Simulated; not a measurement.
# GeH2+ (doublet): correlated methods under varied settings at angle H2–Ge1–H3 = 180.0°

What do other methods and options give for GeH2+ (doublet) at this geometry, and how long do they take?

Program: an electronic-structure code, Gaussian basis. Level of theory: the settings change from run to run. These are calculated values, not measurements.

14 further runs of the same task are left out: 13 that didn't finish, 1 set aside as unsound or not needed.

## (1) The system

The geometry derives from a PBE0/def2-TZVP stationary point (not a proven minimum). One angle is set to the value named; bond lengths are kept. No spin-orbit coupling is included. The filled d shell of Ge may be among the frozen orbitals whatever the setting's name suggests; the logs give the count.

3 atoms, charge 1, spin multiplicity 2.

Atoms are counted from 1 here; the program's logs count them from 0.

Bond lengths: Ge1–H2 1.552 Å, Ge1–H3 1.552 Å. Angles: H2–Ge1–H3 180.0°.

## (2) FCI/STO-3G

The input, in.yaml:

```yaml
crystal:
  periodic: [false, false, false]
  atoms:
    - {symbol: Ge, position_ang: [0.000000, 0.000000, 0.000000]}
    - {symbol: H, position_ang: [0.000000, 0.000000, -1.551624]}
    - {symbol: H, position_ang: [0.000000, 0.000000, 1.551624]}
basis:
  gaussian: {orbitals: STO-3G}
total_charge: 1
magnetization: {spin_polarized: false, initial_magnetization: 1}
correlation: {method: fci, electrons: outside_noble_gas}
```

Launch:

```bash
> dft run in.yaml --threads 1 --pin off --events-out ev --progress --plain --max-ram 2393MiB
```

Standard output:

```text
Functional definition: HF
  name "HF"
  cite "Fock, Z. Phys. 61, 126 (1930) doi:10.1007/BF01340294"
  parent pbe
  exchange = exact_x
  correlation = 0
227 factors; integrals over basis functions are off by at most 3.4e-8 eV
mean field evaluation 1: about -55853.4192 eV, gradient 5.4e0 eV
mean field evaluation 2: about -55853.4139 eV, gradient 5.4e0 eV
mean field evaluation 4: about -55853.5980 eV, gradient 1.6e-1 eV
mean field evaluation 8: about -55853.5978 eV, gradient 1.9e-4 eV
mean field -55853.59782943 eV, -2052.5818613033 hartree, gradient 2.6e-6 eV, S^2 0.750000; 2 other end points of the search recorded, 0 dependent functions left out
mean field evaluation 16: about -55853.3948 eV, gradient 4.4e0 eV
14 core orbitals not correlated: weight in the atoms' cores, before any rotation towards them, 0.939 or more for the frozen orbitals, at most 0.043 for the correlated occupied ones
reference -55853.59782943 eV, -2052.5818613033 hartree; 3, 2 occupied and 3, 4 virtual orbitals, 227 factors
state -55854.84414534 eV, -2052.6276625681 hartree
Total energy: -55854.84414534 eV, -2052.6276625681 hartree
```

Run time: 0.12 s. Hardware: 1 thread of Intel Xeon 6975P-C, shared host.

From the report: 38 determinants, symmetry B3u.

## (3) HF/aug-cc-pVDZ

Changes to in.yaml since step 2:

```diff
@@ -7,5 +7,6 @@
 basis:
-  gaussian: {orbitals: STO-3G}
+  gaussian: {orbitals: aug-cc-pVDZ}
 total_charge: 1
 magnetization: {spin_polarized: false, initial_magnetization: 1}
-correlation: {method: fci, electrons: outside_noble_gas}
+hamiltonian: {xc: hf}
+output: {orbitals: {seedname: orbitals}}
```

Launched as before.

Standard output:

```text
Functional definition: HF
  name "HF"
  cite "Fock, Z. Phys. 61, 126 (1930) doi:10.1007/BF01340294"
  parent pbe
  exchange = exact_x
  correlation = 0
576 factors; integrals over basis functions are off by at most 9.3e-4 eV
mean field evaluation 1: about -56493.5457 eV, gradient 6.6e0 eV
mean field evaluation 2: about -56493.5459 eV, gradient 6.6e0 eV
mean field evaluation 4: about -56493.8262 eV, gradient 2.1e-1 eV
mean field evaluation 8: about -56493.8268 eV, gradient 1.9e-4 eV
mean field evaluation 16: about -56493.7818 eV, gradient 7.6e-1 eV
mean field evaluation 32: about -56493.8268 eV, gradient 1.2e-5 eV
mean field -56493.82676402 eV, -2076.1098406866 hartree, gradient 1.2e-5 eV, S^2 0.750000; 0 other end points of the search recorded, 0 dependent functions left out
reference -56493.82676402 eV, -2076.1098406866 hartree; 17, 16 occupied and 37, 38 virtual orbitals, 576 factors
Total energy: -56493.82676402 eV, -2076.1098406866 hartree
```

It took 0.48 s on 1 thread of Intel Xeon 6975P-C, shared host.

## (4) CASSCF(5,6)/STO-3G

Changes to in.yaml since step 3:

```diff
@@ -7,6 +7,5 @@
 basis:
-  gaussian: {orbitals: aug-cc-pVDZ}
+  gaussian: {orbitals: STO-3G}
 total_charge: 1
 magnetization: {spin_polarized: false, initial_magnetization: 1}
-hamiltonian: {xc: hf}
-output: {orbitals: {seedname: orbitals}}
+correlation: {active_space: {window: {electrons: 5, orbitals: 6}}}
```

Same command.

Standard output:

```text
Functional definition: HF
  name "HF"
  cite "Fock, Z. Phys. 61, 126 (1930) doi:10.1007/BF01340294"
  parent pbe
  exchange = exact_x
  correlation = 0
200 factors; integrals over basis functions are off by at most 1.2e-5 eV
mean field evaluation 1: about -55853.4190 eV, gradient 5.4e0 eV
mean field evaluation 2: about -55853.4139 eV, gradient 5.4e0 eV
mean field evaluation 4: about -55853.5979 eV, gradient 1.6e-1 eV
mean field evaluation 8: about -55853.5978 eV, gradient 1.9e-4 eV
mean field -55853.59780872 eV, -2052.5818605420 hartree, gradient 2.5e-6 eV, S^2 0.750000; 2 other end points of the search recorded, 0 dependent functions left out
reference -55853.59780872 eV, -2052.5818605420 hartree; 17, 16 occupied and 3, 4 virtual orbitals, 200 factors
state -55854.85920676 eV, -2052.6282160650 hartree
Total energy: -55854.85920676 eV, -2052.6282160650 hartree
```

It took 0.18 s on 1 thread of Intel Xeon 6975P-C, shared host.

From the report: 300 determinants; active occupations 1.96, 1.95, 1.00, 0.06, 0.02, 0.01.

## (5) CISD/def2-SVPD

Changes to in.yaml since step 4:

```diff
@@ -7,5 +7,7 @@
 basis:
-  gaussian: {orbitals: STO-3G}
+  gaussian: {orbitals: def2-SVPD}
 total_charge: 1
 magnetization: {spin_polarized: false, initial_magnetization: 1}
-correlation: {active_space: {window: {electrons: 5, orbitals: 6}}}
+hamiltonian: {pseudopotentials: {relativity: none}}
+correlation: {active_space: {ras: {orbitals: [2, 1, 37], electrons: 5, max_holes: 2, max_particles: 2}, fixed_orbitals: true}}
+accuracy: high
```

Same command.

Standard output:

```text
Functional definition: HF
  name "HF"
  cite "Fock, Z. Phys. 61, 126 (1930) doi:10.1007/BF01340294"
  parent pbe
  exchange = exact_x
  correlation = 0
917 factors; integrals over basis functions are off by at most 3.9e-9 eV
mean field evaluation 1: about -56487.2360 eV, gradient 6.9e0 eV
mean field evaluation 2: about -56487.2460 eV, gradient 6.9e0 eV
mean field evaluation 4: about -56487.5046 eV, gradient 8.5e-1 eV
mean field evaluation 8: about -56487.5057 eV, gradient 3.4e-4 eV
mean field evaluation 16: about -56487.5055 eV, gradient 1.4e-1 eV
mean field evaluation 32: about -56487.4723 eV, gradient 5.5e-1 eV
mean field -56487.50566017 eV, -2075.8775444049 hartree, gradient 1.1e-8 eV, S^2 0.750000; 4 other end points of the search recorded, 0 dependent functions left out
reference -56487.50566017 eV, -2075.8775444049 hartree; 17, 16 occupied and 37, 38 virtual orbitals, 917 factors
state -56489.91013733 eV, -2075.9659073106 hartree
Total energy: -56489.91013733 eV, -2075.9659073106 hartree
```

Wall time 1.2 s (1 thread of Intel Xeon 6975P-C, shared host).

From the report: 2,237 determinants.

## (6) HF/def2-mTZVP

The input, in.yaml:

```yaml
crystal:
  periodic: [false, false, false]
  atoms:
    - {symbol: Ge, position_ang: [0.000000, 0.000000, 0.000000]}
    - {symbol: H, position_ang: [0.000000, 0.000000, -1.551624]}
    - {symbol: H, position_ang: [0.000000, 0.000000, 1.551624]}
basis:
  gaussian: {orbitals: def2-mTZVP}
total_charge: 1
magnetization: {spin_polarized: false, initial_magnetization: 1}
hamiltonian: {xc: hf}
output: {forces: true, orbitals: {seedname: orbitals}}
```

Same command.

Standard output, cut to the lines that bear on the results:

```text
Functional definition: HF
  name "HF"
  cite "Fock, Z. Phys. 61, 126 (1930) doi:10.1007/BF01340294"
  parent pbe
[...]
412 factors; integrals over basis functions are off by at most 5.9e-4 eV
[...]
mean field -56494.44934965 eV, -2076.1327202865 hartree, gradient 6.5e-6 eV, S^2 0.750000; 1 other end points of the search recorded, 0 dependent functions left out
[...]
reference -56494.44934965 eV, -2076.1327202865 hartree; 17, 16 occupied and 25, 26 virtual orbitals, 412 factors
Total energy: -56494.44934965 eV, -2076.1327202865 hartree
Atom 0 at     0.000000     0.000000     0.000000 Å, force     0.000000     0.000000    -0.000000 eV/Å
Atom 1 at     0.000000     0.000000    -1.551624 Å, force     0.000000    -0.000000     0.954709 eV/Å
Atom 2 at     0.000000     0.000000     1.551624 Å, force    -0.000000    -0.000000    -0.954709 eV/Å
Dipole moment:     0.000000    -0.000000     0.000000 e Å
```

It took 0.33 s on 1 thread of Intel Xeon 6975P-C, shared host.

## (7) BCCD on UHF/def2-SVPD

The input, in.yaml:

```yaml
crystal:
  periodic: [false, false, false]
  atoms:
    - {symbol: Ge, position_ang: [0.000000, 0.000000, 0.000000]}
    - {symbol: H, position_ang: [0.000000, 0.000000, -1.551624]}
    - {symbol: H, position_ang: [0.000000, 0.000000, 1.551624]}
basis:
  gaussian: {orbitals: def2-SVPD}
total_charge: 1
magnetization: {spin_polarized: true, initial_magnetization: 1}
correlation: {method: bccd, electrons: valence}
```

Launched as before.

Standard output, cut to the lines that bear on the results:

```text
Functional definition: HF
  name "HF"
  cite "Fock, Z. Phys. 61, 126 (1930) doi:10.1007/BF01340294"
  parent pbe
[...]
527 factors; integrals over basis functions are off by at most 1.3e-3 eV
[...]
mean field -56487.63901770 eV, -2075.8824452034 hartree, gradient 4.0e-7 eV, S^2 0.774670; 3 other end points of the search recorded, 0 dependent functions left out
determinant -56487.63901770 eV, -2075.8824452034 hartree, with singles and doubles -56493.31272374 eV, -2076.0909500546 hartree
determinant -56485.77311473 eV, -2075.8138745342 hartree, with singles and doubles -56491.52954245 eV, -2076.0254193509 hartree
9 core orbitals not correlated: weight in the atoms' cores, before any rotation towards them, 1.000 or more for the frozen orbitals, at most 0.000 for the correlated occupied ones
reference -56487.63901770 eV, -2075.8824452034 hartree; 8, 7 occupied and 37, 38 virtual orbitals, 527 factors
second order -5.38183668 eV of doubles, -0.00000000 eV of singles
cycle   1  -5.63931828 eV  change   -1.3e-1 eV  update   1.8e-2
[...]
cycle   8  -5.64683567 eV  change    5.4e-6 eV  update   6.2e-6
Total energy: -56493.28585337 eV, -2076.0899625869 hartree
```

It took 1.7 s on 1 thread of Intel Xeon 6975P-C, shared host.

From the report: ⟨S²⟩ of the determinant 0.775 (pure doublet: 0.75); correlation -5.6468 eV; largest double amplitude 0.11.

## (8) CCSDT(Q)/B on UHF/6-31G

Changes to in.yaml since step 7:

```diff
@@ -7,5 +7,7 @@
 basis:
-  gaussian: {orbitals: def2-SVPD}
+  gaussian: {orbitals: 6-31G}
 total_charge: 1
 magnetization: {spin_polarized: true, initial_magnetization: 1}
-correlation: {method: bccd, electrons: valence}
+hamiltonian: {pseudopotentials: {relativity: none}}
+correlation: {method: ccsdt_q_b, electrons: outside_noble_gas}
+accuracy: high
```

Launched as before.

Standard output, cut to the lines that bear on the results:

```text
Functional definition: HF
  name "HF"
  cite "Fock, Z. Phys. 61, 126 (1930) doi:10.1007/BF01340294"
  parent pbe
[...]
509 factors; integrals over basis functions are off by at most 3.7e-9 eV
[...]
mean field -56485.42793130 eV, -2075.8011892771 hartree, gradient 3.3e-8 eV, S^2 0.770936; 3 other end points of the search recorded, 0 dependent functions left out
determinant -56485.42793130 eV, -2075.8011892771 hartree, with singles and doubles -56486.84516664 eV, -2075.8532717153 hartree
determinant -56483.42021866 eV, -2075.7274071985 hartree, with singles and doubles -56484.94263027 eV, -2075.7833547933 hartree
14 core orbitals not correlated: weight in the atoms' cores, before any rotation towards them, 0.998 or more for the frozen orbitals, at most 0.001 for the correlated occupied ones
reference -56485.42793130 eV, -2075.8011892771 hartree; 3, 2 occupied and 16, 17 virtual orbitals, 509 factors
second order -0.94757445 eV of doubles, -0.00000000 eV of singles
cycle   1  -1.22154594 eV  change   -2.7e-1 eV  update   5.2e-2
[...]
cycle  20  -1.44547857 eV  change   3.4e-10 eV  update  1.8e-10
perturbative correction -0.00052860 eV, -0.0000194256 hartree
Total energy: -56486.87393847 eV, -2075.8543290604 hartree
```

It took 1.7 s on 1 thread of Intel Xeon 6975P-C, shared host.

From the report: ⟨S²⟩ of the determinant 0.771 (pure doublet: 0.75); correlation -1.4460 eV; T1 0.014; largest double amplitude 0.13.

## (9) HF/6-31G

Changes to in.yaml since step 8:

```diff
@@ -10,4 +10,4 @@
 magnetization: {spin_polarized: true, initial_magnetization: 1}
-hamiltonian: {pseudopotentials: {relativity: none}}
-correlation: {method: ccsdt_q_b, electrons: outside_noble_gas}
+hamiltonian: {xc: hf}
 accuracy: high
+output: {orbitals: {seedname: orbitals}}
```

Launched as before.

Standard output:

```text
Functional definition: HF
  name "HF"
  cite "Fock, Z. Phys. 61, 126 (1930) doi:10.1007/BF01340294"
  parent pbe
  exchange = exact_x
  correlation = 0
509 factors; integrals over basis functions are off by at most 3.7e-9 eV
mean field evaluation 1: about -56485.0714 eV, gradient 5.2e0 eV
mean field evaluation 2: about -56485.0957 eV, gradient 5.3e0 eV
mean field evaluation 4: about -56485.4093 eV, gradient 1.1e0 eV
mean field evaluation 8: about -56485.4279 eV, gradient 3.9e-4 eV
mean field evaluation 16: about -56485.1044 eV, gradient 5.3e0 eV
mean field -56485.42793130 eV, -2075.8011892771 hartree, gradient 3.3e-8 eV, S^2 0.770936; 0 other end points of the search recorded, 0 dependent functions left out
reference -56485.42793130 eV, -2075.8011892771 hartree; 17, 16 occupied and 16, 17 virtual orbitals, 509 factors
Total energy: -56485.42793130 eV, -2075.8011892771 hartree
```

It took 0.3 s on 1 thread of Intel Xeon 6975P-C, shared host.

From the report: ⟨S²⟩ of the determinant 0.771 (pure doublet: 0.75).

## (10) BCCD on ROHF/def2-SVPD

The input, in.yaml:

```yaml
crystal:
  periodic: [false, false, false]
  atoms:
    - {symbol: Ge, position_ang: [0.000000, 0.000000, 0.000000]}
    - {symbol: H, position_ang: [0.000000, 0.000000, -1.551624]}
    - {symbol: H, position_ang: [0.000000, 0.000000, 1.551624]}
basis:
  gaussian: {orbitals: def2-SVPD}
total_charge: 1
magnetization: {spin_polarized: false, initial_magnetization: 1}
correlation: {method: bccd, electrons: outside_noble_gas}
```

The command is unchanged.

Standard output, cut to the lines that bear on the results:

```text
Functional definition: HF
  name "HF"
  cite "Fock, Z. Phys. 61, 126 (1930) doi:10.1007/BF01340294"
  parent pbe
[...]
527 factors; integrals over basis functions are off by at most 1.3e-3 eV
[...]
mean field -56487.50562255 eV, -2075.8775430222 hartree, gradient 5.9e-7 eV, S^2 0.750000; 5 other end points of the search recorded, 0 dependent functions left out
[...]
determinant -56487.50562255 eV, -2075.8775430222 hartree, with singles and doubles -56489.98911527 eV, -2075.9688096964 hartree
determinant -56485.52478636 eV, -2075.8047486351 hartree, with singles and doubles -56488.24534837 eV, -2075.9047274447 hartree
14 core orbitals not correlated: weight in the atoms' cores, before any rotation towards them, 0.999 or more for the frozen orbitals, at most 0.000 for the correlated occupied ones
reference -56487.50562255 eV, -2075.8775430222 hartree; 3, 2 occupied and 37, 38 virtual orbitals, 527 factors
second order -1.81477976 eV of doubles, -0.06167303 eV of singles
cycle   1  -2.45645842 eV  change   -1.0e-1 eV  update   1.4e-2
[...]
cycle   8  -2.46123565 eV  change    1.0e-6 eV  update   3.2e-6
Total energy: -56489.96685820 eV, -2075.9679917640 hartree
```

It took 1.3 s on 1 thread of Intel Xeon 6975P-C, shared host.

From the report: correlation -2.4612 eV; largest double amplitude 0.11.

## (11) The runs in one table

Where basis and cores are those of an earlier FCI/aug-cc-pVDZ run (-56496.3472 eV), and the state is the same kind, the miss against it is given.

```tsv
level	correlated	functions	energy (eV)	from FCI (meV)	time
FCI/STO-3G	outside noble gas	20	-55854.8441		0.12 s
HF/aug-cc-pVDZ		54	-56493.8268	2520.4	0.48 s
CASSCF(5,6)/STO-3G		20	-55854.8592		0.18 s
CISD/def2-SVPD	outside noble gas	54	-56489.9101		1.2 s
HF/def2-mTZVP		42	-56494.4493		0.33 s
BCCD on UHF/def2-SVPD	valence	54	-56493.2859		1.7 s
CCSDT(Q)/B on UHF/6-31G	outside noble gas	33	-56486.8739		1.7 s
HF/6-31G		33	-56485.4279		0.3 s
BCCD on ROHF/def2-SVPD	outside noble gas	54	-56489.9669		1.3 s
```

## (12) Results

```
quantity                         value
    runs                             9
quickest            FCI/STO-3G, 0.12 s
 slowest  BCCD on UHF/def2-SVPD, 1.7 s
```

What this shows: Total energies in different bases, with other cores or another treatment of relativity can't be set against each other. BCCD on UHF/def2-SVPD took 14 times as long as FCI/STO-3G; the jobs differ in more than the method. Hartree-Fock, CASSCF and CASCI lack dynamic correlation by design.
